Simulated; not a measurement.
# AlGaN2: a line through an energy map, part 2 of 2

Aim: follow the energy of AlGaN2 (P-4m2, No. 115; 12 atoms in the cell) along one coordinate, opening across the cut, with the other held at slide along a1 + 0 a2 (3.115 Å) = 0.000.

DFT LDA, scalar-relativistic, plane waves, PAW.

## (7) Point (0.000, 2.80 Å)

input.yaml

```yaml
crystal:
  lattice:
    - [-3.1152128948, 0.0, 0.0]
    - [0.0, -3.1152128948, 0.0]
    - [0.0, 0.0, 15.9518168298]
  atoms:
    - { symbol: Al, position: [0.5, 0.5, 0.101712289] }
    - { symbol: Al, position: [0.5, 0.5, 0.3765360905] }
    - { symbol: Al, position: [0.5, 0.5, 0.6513598921] }
    - { symbol: Ga, position: [1.0, 0.0, 0.2391241898] }
    - { symbol: Ga, position: [1.0, 0.0, 0.5139479913] }
    - { symbol: Ga, position: [1.0, 0.0, 0.7887717929] }
    - { symbol: "N", position: [0.5, 0.0, 0.1676902939] }
    - { symbol: "N", position: [0.5, 0.0, 0.4425140954] }
    - { symbol: "N", position: [0.5, 0.0, 0.717337897] }
    - { symbol: "N", position: [0.0, 0.5, 0.0357342841] }
    - { symbol: "N", position: [0.0, 0.5, 0.3105580856] }
    - { symbol: "N", position: [0.0, 0.5, 0.5853818872] }
basis:
  ecutwfc: 520.0
kpoints:
  mp_grid: { grid: [7, 7, 2] }
hamiltonian:
  xc: lda
  pseudopotentials: { kind: paw, paw: { folder: soft_1 } }
scf:
  occupations: { method: gaussian, width: 0.05 }
output:
  forces: true
  stress: true
  eigenvalues: true
```

The run is started by

```console
$ dft run input.yaml --threads 2 --pin off --max-ram 4096MiB --backend cpu --events-out ev --progress --plain --runs-dir out
```

Standard output:

```text
Warning: <dir> the record states the generating functional pbe (its physics header spells it `PBE`), which answers neither for hamiltonian.xc's functional nor for the lda family's — results may be inconsistent (PPs are generated against a specific XC)
Warning: <dir> the record states the generating functional pbe (its physics header spells it `PBE`), which answers neither for hamiltonian.xc's functional nor for the lda family's — results may be inconsistent (PPs are generated against a specific XC)
Warning: <dir> the record states the generating functional pbe (its physics header spells it `PBE`), which answers neither for hamiltonian.xc's functional nor for the lda family's — results may be inconsistent (PPs are generated against a specific XC)
Warning: RAYON_NUM_THREADS=2 ignored (pool sized by the plan → 2); use --threads N
Engine: dft, aarch64-unknown-linux-gnu
Pseudopotentials: kind: paw
Pseudopotential: Al, paw, valence charge 3, recommended cutoff 420 eV (normal), <dir>
Pseudopotential: Ga, paw, valence charge 13, recommended cutoff 420 eV (normal), <dir>
Pseudopotential: N, paw, valence charge 5, recommended cutoff 420 eV (normal), <dir>
Functional definition: SPW92
  exchange = slater_x
  correlation = pw_c
Crystal: 12 atoms, lattice volume = 154.805 Å³
Basis set: ecut = 520 eV, 4119 PW (Γ)
Bands: 51, of which v1, the nominal top of the filled ones, is band 39 counted from 1 (38 counted from 0)
Symmetry: 4 space group operations
Space group: Pmm2 (ITA 25), of the structure as read, at distance tolerance 5.4e-5 Å
k-points: 32 of 98
Non-local potential: Al, projectors of the file, l = 0: 2, l = 1: 2, l = 2: 1
Non-local potential: Ga, projectors of the file, l = 0: 2, l = 1: 2, l = 2: 3, l = 3: 1
Non-local potential: N, projectors of the file, l = 0: 2, l = 1: 2, l = 2: 1
PAW form: soft (Blöchl's): semilocal exchange-correlation on the pseudo side does not see the compensation charge
PAW frozen core: Al, regenerated for the run's functional, and the local potential with it (the file was generated under x = pbe(κ = 0.804, μ = 0.2195149727645171), c = pbe(β = 0.06672455060314922))
PAW frozen core: Ga, regenerated for the run's functional, and the local potential with it (the file was generated under x = pbe(κ = 0.804, μ = 0.2195149727645171), c = pbe(β = 0.06672455060314922))
PAW frozen core: N, regenerated for the run's functional, and the local potential with it (the file was generated under x = pbe(κ = 0.804, μ = 0.2195149727645171), c = pbe(β = 0.06672455060314922))
PAW one-centre angular grid: Al, 110 points (default); XC on 64 Gauss nodes
PAW one-centre angular grid: Ga, 590 points (default); XC on 64 Gauss nodes
PAW one-centre angular grid: N, 110 points (default); XC on 64 Gauss nodes
Initial density: superposition of atomic densities (chi_scale 0.1, normalization cell, long waves 76 % of neutral atoms (reshape's long-wave potential 1.76 eV rms, cloud 1.93 Å wide))
Initial wavefunctions: pseudopotential atomic-orbital guess
Functional: x = slater, c = lda
SCF iter   1: F=—  HF=-14915.575860 eV  |F-HF|=—  |Δ(HF+E_count)|=         —  Δρ=1.12e-1  dr2=1.97e1  ethr=3.10e-3  ⟨swp⟩=6.5  Hψ=6475  notcnv=0  defer=67
preconditioner: auto → LDOS  [insulator: Δε(μ)=0.086 eV  Ē_g=15.789 eV  σ=0.050 eV  W_gap=0.57  n_scr=40 (ndim 8)  ℏωp=26.4 eV  f_vac=0.081  D(μ)=2.75/eV (n_scr^D=8)  ε∞_Penn≈3.8  β→1.0]
SCF iter   2: F=—  HF=-14918.789967 eV  |F-HF|=—  |Δ(HF+E_count)|=    3.21e0  Δρ=1.44e-1  dr2=3.75e1  ethr=3.10e-3  ⟨swp⟩=4.0  Hψ=4392  notcnv=0  defer=161
SCF iter   3: F=—  HF=-14909.874299 eV  |F-HF|=—  |Δ(HF+E_count)|=    8.92e0  Δρ=2.21e-2  dr2=9.47e-1  ethr=3.10e-3  ⟨swp⟩=3.5  Hψ=3908  notcnv=0  defer=162
SCF iter   4: F=—  HF=-14909.728847 eV  |F-HF|=—  |Δ(HF+E_count)|=   1.45e-1  Δρ=8.71e-3  dr2=4.80e-1  ethr=1.21e-3  ⟨swp⟩=2.4  Hψ=3072  notcnv=0  defer=104
automatic band count: iteration 4 solves 49 bands in place of 51: the levels show a gap, and the empty bands left out lie too high to hold charge; the band table lists the bands solved (type scf.n_extra_bands for more)
SCF iter   5: F=—  HF=-14909.699113 eV  |F-HF|=—  |Δ(HF+E_count)|=   2.97e-2  Δρ=7.97e-3  dr2=2.40e-1  ethr=6.15e-4  ⟨swp⟩=2.2  Hψ=2644  notcnv=0  defer=72
automatic band count: iteration 5 solves 48 bands in place of 49: the levels show a gap, and the empty bands left out lie too high to hold charge; the band table lists the bands solved (type scf.n_extra_bands for more)
SCF iter   6: F=—  HF=-14909.675604 eV  |F-HF|=—  |Δ(HF+E_count)|=   2.35e-2  Δρ=6.18e-3  dr2=1.54e-1  ethr=3.08e-4  ⟨swp⟩=5.6  Hψ=3655  notcnv=0  defer=163
automatic band count: iteration 6 solves 51 bands in place of 48: the levels no longer show a gap clear of their residuals, so the SCF keeps every band
SCF iter   7: F=—  HF=-14909.668366 eV  |F-HF|=—  |Δ(HF+E_count)|=   7.24e-3  Δρ=4.60e-3  dr2=8.07e-2  ethr=1.97e-4  ⟨swp⟩=1.9  Hψ=1991  notcnv=0  defer=164
SCF iter   8: F=—  HF=-14909.659648 eV  |F-HF|=—  |Δ(HF+E_count)|=   8.72e-3  Δρ=1.37e-3  dr2=8.38e-3  ethr=1.03e-4  ⟨swp⟩=2.0  Hψ=1783  notcnv=0  defer=164
SCF iter   9: F=—  HF=-14909.659086 eV  |F-HF|=—  |Δ(HF+E_count)|=   5.62e-4  Δρ=8.43e-4  dr2=2.19e-3  ethr=1.07e-5  ⟨swp⟩=1.3  Hψ=1616  notcnv=0  defer=164
SCF iter  10: F=—  HF=-14909.659010 eV  |F-HF|=—  |Δ(HF+E_count)|=   7.60e-5  Δρ=6.80e-4  dr2=1.22e-3  ethr=2.81e-6  ⟨swp⟩=2.0  Hψ=2548  notcnv=0  defer=164
SCF iter  11: F=—  HF=-14909.658941 eV  |F-HF|=—  |Δ(HF+E_count)|=   6.90e-5  Δρ=3.21e-4  dr2=4.48e-4  ethr=1.56e-6  ⟨swp⟩=2.0  Hψ=1609  notcnv=0  defer=164
SCF iter  12: F=—  HF=-14909.658914 eV  |F-HF|=—  |Δ(HF+E_count)|=   2.65e-5  Δρ=1.85e-4  dr2=7.00e-5  ethr=5.74e-7  ⟨swp⟩=1.0  Hψ=1463  notcnv=0  defer=164
SCF iter  13: F=—  HF=-14909.658926 eV  |F-HF|=—  |Δ(HF+E_count)|=   1.20e-5  Δρ=1.07e-4  dr2=5.06e-5  ethr=8.97e-8  ⟨swp⟩=2.0  Hψ=2505  notcnv=0  defer=166
SCF iter  14: F=—  HF=-14909.658922 eV  |F-HF|=—  |Δ(HF+E_count)|=   3.99e-6  Δρ=4.27e-5  dr2=7.53e-6  ethr=6.48e-8  ⟨swp⟩=2.3  Hψ=1836  notcnv=0  defer=166
SCF iter  15: F=—  HF=-14909.658922 eV  |F-HF|=—  |Δ(HF+E_count)|=   6.67e-7  Δρ=1.45e-5  dr2=6.47e-7  ethr=9.66e-9  ⟨swp⟩=2.4  Hψ=2632  notcnv=0  defer=164
SCF iter  16: F=—  HF=-14909.658922 eV  |F-HF|=—  |Δ(HF+E_count)|=   4.73e-9  Δρ=9.26e-6  dr2=3.34e-7  ethr=8.29e-10  ⟨swp⟩=2.0  Hψ=2326  notcnv=0  defer=164
SCF iter  17: F=—  HF=-14909.658922 eV  |F-HF|=—  |Δ(HF+E_count)|=   5.21e-9  Δρ=5.09e-6  dr2=1.32e-7  ethr=4.28e-10  ⟨swp⟩=2.1  Hψ=1792  notcnv=0  defer=164
SCF iter  18: F=-14909.658922 eV  HF=-14909.658922 eV  |F-HF|=2.46e-8  |Δ(HF+E_count)|=   8.18e-9  Δρ=3.01e-6  dr2=3.38e-8  ethr=1.28e-10  ⟨swp⟩=15.2  Hψ=7504  notcnv=0
SCF 1 converged in 18 iterations: F = -14909.658922 eV  dr2 = 3.38e-8
SCF converged after 18 iterations
Free energy (F): -14909.658922 eV
Harris-Foulkes:  -14909.658922 eV  (|F-HF|=2.46e-8)
Internal energy: -14909.649395 eV  (E = F + TS)
E sigma→0 (E₀):  -14909.654159 eV
Entropy (-TS):   -0.009526 eV (-0.794 meV/atom)
Fermi energy:    6.527492 eV
--- Per-component energies (eV) ---
  E_band       = -209.524587
  E_kinetic    = 1183.274857
  E_local      = -10169.135298  (includes V_loc(G=0)·N_el)
  E_nonlocal   = -16.768641
  E_hartree    = 5442.560671
  E_xc         = -654.521429
  E_vxc        = -707.535568  (∫ρ·V_xc dr)
  E_paw        = -7804.834481  (= ΣΔE_a)
  E_vpaw       = -1384.475404  (= ΣTr[D̂ρ^β])
  E_aug_tail   = -0.000195  (compensation charges beyond the density's cutoff)
  E_ewald      = -2896.057738
  E_core_change = 5.832858  (= ΣΔE_core)
  E_smearing   = -0.009526  (= −TS)
  E_closure    = -0.000000  (closes the sum)
  Σ components = -14909.658922   (vs F -14909.658922, Δ=0.00e0)
--- Forces (eV/Å), atoms counted from 1 ---
  atom   1  Al    -0.00000000     0.00000000    -1.92258863
  atom   2  Al    -0.00000000     0.00000000    -0.33436675
  atom   3  Al    -0.00000000     0.00000000    -0.43649918
  atom   4  Ga    -0.00000000     0.00000000    -0.39245891
  atom   5  Ga    -0.00000000     0.00000000    -0.28158984
  atom   6  Ga     0.00000000     0.00000000     0.83747560
  atom   7  N      0.00000000     0.00000000     0.61182642
  atom   8  N      0.00000000     0.00000000     0.31382630
  atom   9  N     -0.00000000     0.00000000    -0.34265734
  atom  10  N      0.00000000     0.00000000     1.28388025
  atom  11  N      0.00000000     0.00000000     0.34749495
  atom  12  N      0.00000000     0.00000000     0.31561877
  max |Σ_I F_I| component: 3.84e-5 eV/Å
--- Stress (GPa, compression-positive) ---
        1.036572       0.000000      -0.000000
        0.000000      -3.507569       0.000000
       -0.000000       0.000000      -1.482386
  P = ⅓ Tr σ = -1.3178 GPa (-13.178 kbar)
--- Band table (eV; the first three rows and the last of 32) ---
  k-point 0: bands = ["-10.1721", "-9.6418", "-9.1021", "-8.8632", "-8.4716", "-8.0824", "-8.0423", "-8.0039", "-7.9425", "-7.8684", "-7.7915", "-7.7788", "-7.6952", "-7.5596", "-7.2229", "-7.2153", "-7.1611", "-6.9946", "-6.9298", "-6.4224", "-5.4167", "-0.3232", "0.6037", "1.4291", "3.0096", "3.0511", "3.4834", "3.5165", "3.6718", "4.0156", "4.0939", "4.4261", "4.8057", "4.8721", "5.3673", "5.4579", "5.6263", "5.9405", "6.3760", "7.4460", "8.9060", "9.2750", "9.6811", "10.3303", "10.9133", "13.0568", "13.1796", "13.6107", "13.7920", "15.0584", "15.1735"]
  k-point 1: bands = ["-10.1721", "-9.6419", "-9.1019", "-8.8633", "-8.4716", "-8.0824", "-8.0423", "-8.0039", "-7.9425", "-7.8684", "-7.7915", "-7.7788", "-7.6952", "-7.5596", "-7.2229", "-7.2153", "-7.1610", "-6.9946", "-6.9311", "-6.4206", "-5.4175", "-0.3178", "0.5857", "1.4503", "3.0096", "3.0511", "3.4643", "3.4833", "3.6716", "4.0158", "4.0943", "4.5627", "4.8056", "4.8716", "5.3655", "5.3677", "5.4580", "6.1298", "6.3759", "7.4460", "8.7922", "9.2718", "9.8778", "10.3134", "10.8093", "13.0207", "13.0766", "13.6531", "14.0853", "14.9056", "15.0584"]
  k-point 2: bands = ["-10.0203", "-9.5068", "-9.0564", "-8.7749", "-8.4515", "-8.0806", "-8.0284", "-8.0201", "-7.9523", "-7.8210", "-7.7750", "-7.7348", "-7.6794", "-7.5752", "-7.2171", "-7.2114", "-7.1338", "-7.0101", "-6.7924", "-6.2853", "-5.3800", "-0.1219", "0.4473", "1.0850", "2.3188", "2.4741", "2.9276", "3.2018", "3.7317", "3.8058", "3.9349", "4.1814", "4.6140", "4.9113", "5.0625", "5.3845", "5.6951", "6.2882", "6.3837", "6.9937", "9.4168", "9.9974", "10.1796", "10.8995", "11.3190", "12.9477", "13.4680", "13.6530", "13.9890", "14.4444", "15.4716"]
  k-point 31: bands = ["-9.1441", "-8.8362", "-8.7261", "-8.2824", "-8.1453", "-8.1030", "-8.0480", "-8.0271", "-7.8657", "-7.7733", "-7.6321", "-7.6040", "-7.2080", "-7.0670", "-7.0372", "-6.4971", "-6.2544", "-6.0509", "-5.6999", "-5.4506", "-4.7871", "-0.5494", "0.0424", "0.2428", "0.3211", "0.8478", "1.5240", "1.7298", "2.0509", "2.2494", "2.6495", "2.7282", "2.9409", "3.0324", "3.2550", "3.5718", "4.4440", "5.8335", "6.1637", "6.5520", "8.0812", "9.5593", "9.9384", "10.8011", "11.5246", "12.4652", "12.8904", "13.2460", "13.7118", "14.1776", "14.4454"]
```

Run time: 47 s. Hardware: 2 threads of Arm Neoverse N1, shared host; peak memory 0.55 GiB.

Energy on the map's scale: 10.0 J/m².

## (8) The line in numbers

This closing draws on all 2 parts.

| opening across the cut (Å) | step | energy (J/m²) | slope (J/m² per Å) | pressure (GPa) | band gap on the k-mesh (eV) | largest force on an atom (eV/Å) |
| --- | --- | --- | --- | --- | --- | --- |
| −0.25 | 3 | 0.8 | −6.4 | 4.9 | 2.91 | 3.54 |
| 0.00 | – | 0.0 | 0.0 | 0.0 | 3.06 | 0.00 |
| 0.35 | 4 | 1.2 | 6.0 | −3.7 | 1.77 | 3.42 |
| 0.80 | 5 | 4.5 | 7.4 | −4.5 | 0.00 | 4.15 |
| 1.50 | 6 | 8.3 | 3.3 | −2.8 | 0.00 | 1.90 |
| 2.80 | 7 | 10.0 | 0.4 | −1.3 | 0.02 | 1.92 |

Energies count from the perfect crystal. Rows without a step come from runs not printed here or follow by symmetry. Slopes come from the forces (and the stress, where the cell changes), not from differences of energies.

**Reading.** The lowest point of the line is at 0.00 Å, 0.0 J/m² from the zero. A fit to energies and slopes at the lowest point and its two neighbours puts the minimum at 0.000 Å, with a curvature of about 23 J/m² per Å². The highest point computed, at 2.80 Å, lies 10.0 J/m² above the lowest. The gap on the mesh reads zero on part of the line; semilocal functionals close small gaps early. This is one cut through a surface in two coordinates; it holds the lowest point sampled, which need not be a minimum. A rigid map gives upper bounds: relaxing the other coordinates can only lower a point. The gap on the mesh closes on part of the grid. The final runs have no spin polarisation, so no magnetic state was tried and one may lie lower.
